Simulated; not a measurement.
# YSi2Ni2: one candidate structure

Aim: relax YSi2Ni2 from this start, structure listed in a database for this formula (I4/mmm, No. 139), and see where it ends.

Computed with an electronic-structure code (DFT PBE, scalar-relativistic, plane waves, PAW, unless a step's input says otherwise).

### Step 1. Starting point

Symmetry: I4/mmm, No. 139, tetragonal system. The conventional cell has a = 3.945 Å, b = 3.945 Å, c = 9.498 Å, α = 90.00°, β = 90.00°, γ = 90.00°. Y (site symmetry 4/mmm) has 8 Si at 3.04 Å and 8 Ni at 3.09 Å in its first shell of neighbours. Around Si (site symmetry 4mm) lie 4 Ni at 2.29 Å and 1 Si at 2.43 Å and 4 Y at 3.04 Å. Around Ni (site symmetry -4m2) lie 4 Si at 2.29 Å.

As a file:

```
Y Si Ni
1.0
    -1.97261    1.97261    4.74919
     1.97261   -1.97261    4.74919
     1.97261    1.97261   -4.74919
Y Si Ni
1 2 2
Cartesian
  0.0000 0.0000 0.0000
  0.0000 0.0000 5.9627
  0.0000 0.0000 3.5356
  1.9726 0.0000 2.3746
  0.0000 1.9726 2.3746
```

### Step 2. A first look at the start

Input file input.yaml:

```yaml
crystal:
  lattice:
    - [-1.9726125887, 1.9726125887, 4.7491860606]
    - [1.9726125887, -1.9726125887, 4.7491860606]
    - [1.9726125887, 1.9726125887, -4.7491860606]
  atoms:
    - { symbol: "Y", position: [0.0, 0.0, 0.0] }
    - { symbol: Si, position: [0.62776316, 0.62776316, 0.0] }
    - { symbol: Si, position: [0.37223684, 0.37223684, 0.0] }
    - { symbol: Ni, position: [0.25, 0.75, 0.5], spin: 2.0 }
    - { symbol: Ni, position: [0.75, 0.25, 0.5], spin: 2.0 }
basis:
  ecutwfc: 420
kpoints:
  mp_grid: { grid: [6, 6, 6] }
hamiltonian:
  xc: pbe
scf:
  occupations: { method: gaussian, width: 0.1 }
  lower_state_search: "off"
output:
  forces: true
  stress: true
  eigenvalues: true
  populations: true
magnetization:
  spin_polarized: true
```

The run is started by

```bash
> dft run input.yaml --threads 1 --pin off --max-ram 2560MiB --backend cpu --events-out ev --progress --plain --runs-dir out
```

The program printed, shortened:

```text
Warning: RAYON_NUM_THREADS=1 ignored (pool sized by the plan → 1); use --threads N
[...]
Pseudopotentials: kind: paw
Pseudopotential: Y, paw, valence charge 11, recommended cutoff 420 eV (normal), Y.paw
Pseudopotential: Si, paw, valence charge 4, recommended cutoff 420 eV (normal), Si.paw
Pseudopotential: Ni, paw, valence charge 18, recommended cutoff 420 eV (normal), Ni.paw
Functional definition: PBE
[...]
Crystal: 5 atoms, lattice volume = 73.920 Å³
Basis set: ecut = 420 eV, 1459 PW (Γ), exchange–correlation on 80×80×80 points (8 copies of the dense FFT grid, shifted against one another)
Bands: 36, of which v1, the nominal top of the filled ones, is band 28 counted from 1 (27 counted from 0)
Symmetry: 16 space group operations
Space group: I4/mmm (ITA 139), of the structure as read, at distance tolerance 4.2e-5 Å
Magnetic group: BNS 139.531 (UNI 1191), of the structure as read, at distance tolerance 4.2e-5 Å
k-points: 30 of 216
[...]
Starting moments: Σ|m| = 4 μB on 2 of 5 sites
[...]
SCF iter   1: F=—  HF=-16803.347713 eV  |F-HF|=—  |Δ(HF+E_count)|=         —  Δρ=1.16e-1 (↑1.16e-1 ↓4.23e-2)  dr2=3.78e0  dr2_m=3.84e0  M=1.774 μB ∫|m|=2.041 μB  β_m=0.30  ethr=3.10e-3  ⟨swp⟩=5.9  Hψ=8303  notcnv=0
[...]
spin=Collinear: Kerker preconditioning applied to the charge; magnetization (m = ρ↑ − ρ↓) channel mixes plain (no charge-response kernel on spin).
[...]
WARN: the starting moments were not kept: the SCF closed with an absolute magnetisation of 3.0e-6 μB, where they sum to 4 μB in size (2 sites). That is at most 0.1 of that sum. Measured as dr2_m measures the in/out step, that magnetisation stands 2.8e-12 eV from none, at or under the [...]
SCF converged after 17 iterations
Magnetization: -0.0000 μB (27.5000 up, 27.5000 down)
Absolute magnetization: 0.0000 μB (∫|ρ↑−ρ↓|, with the PAW one-centre terms)
Spin contamination: 0.0000 ħ² per cell (⟨S²⟩ above its minimum at these occupations)
Per-site moments (μB) at R_I (Å): [(-2.8956967287913803e-7, 1.254914570182095), (1.5641246803469558e-10, 0.9441871652400918), (1.5641246309365074e-10, 0.9441871652400918), (-6.276411491252284e-7, 0.9441871652400918), (-6.2764114915371e-7, 0.9441871652400918)]
Free energy (F): -16804.046641 eV
[...]
E sigma→0 (E₀):  -16804.039848 eV
Entropy (-TS):   -0.013585 eV (-2.717 meV/atom)
Fermi energy:    13.539357 eV
[...]
--- Forces (eV/Å), atoms counted from 1 ---
  atom   1  Y      0.00000000     0.00000000    -0.00000000
  atom   2  Si     0.00000000     0.00000000    -0.14937945
  atom   3  Si    -0.00000000    -0.00000000     0.14937945
  atom   4  Ni    -0.00000000    -0.00000000     0.00000000
  atom   5  Ni     0.00000000     0.00000000     0.00000000
[...]
--- Stress (GPa, compression-positive) ---
        3.075094       0.000000       0.000000
        0.000000       3.075094       0.000000
        0.000000      -0.000000       1.988813
  P = ⅓ Tr σ = 2.7130 GPa (27.130 kbar)
--- Band table (eV; the first three rows and the last of 60) ---
[...]
--- Löwdin populations: 5 sites ---
  site symbol       q [e]    m [muB]
     0      Y     10.7321    -0.0000
     1     Si      4.3794    -0.0000
     2     Si      4.3794    -0.0000
     3     Ni     17.4909    -0.0000
     4     Ni     17.4909    -0.0000
  spilling = 0.009585 (of n_electrons = 55.000000)
```

Wall time 19 s (1 thread of Arm Neoverse V2, shared host); peak memory 0.45 GiB.

By site:

| atom | Löwdin electrons |
| --- | --- |
| Y1 | 10.73 |
| Si2 | 4.38 |
| Si3 | 4.38 |
| Ni4 | 17.49 |
| Ni5 | 17.49 |

The Löwdin counts miss 0.53 of the 55 electrons, which the atomic orbitals do not span, so they are no charges.

From the probe: pressure 2.7 GPa, largest force 0.15 eV/Å, gap on this mesh none (metal). By this gap the next run takes a mesh of 14×14×14.

(Continued in part 2 of 2.)
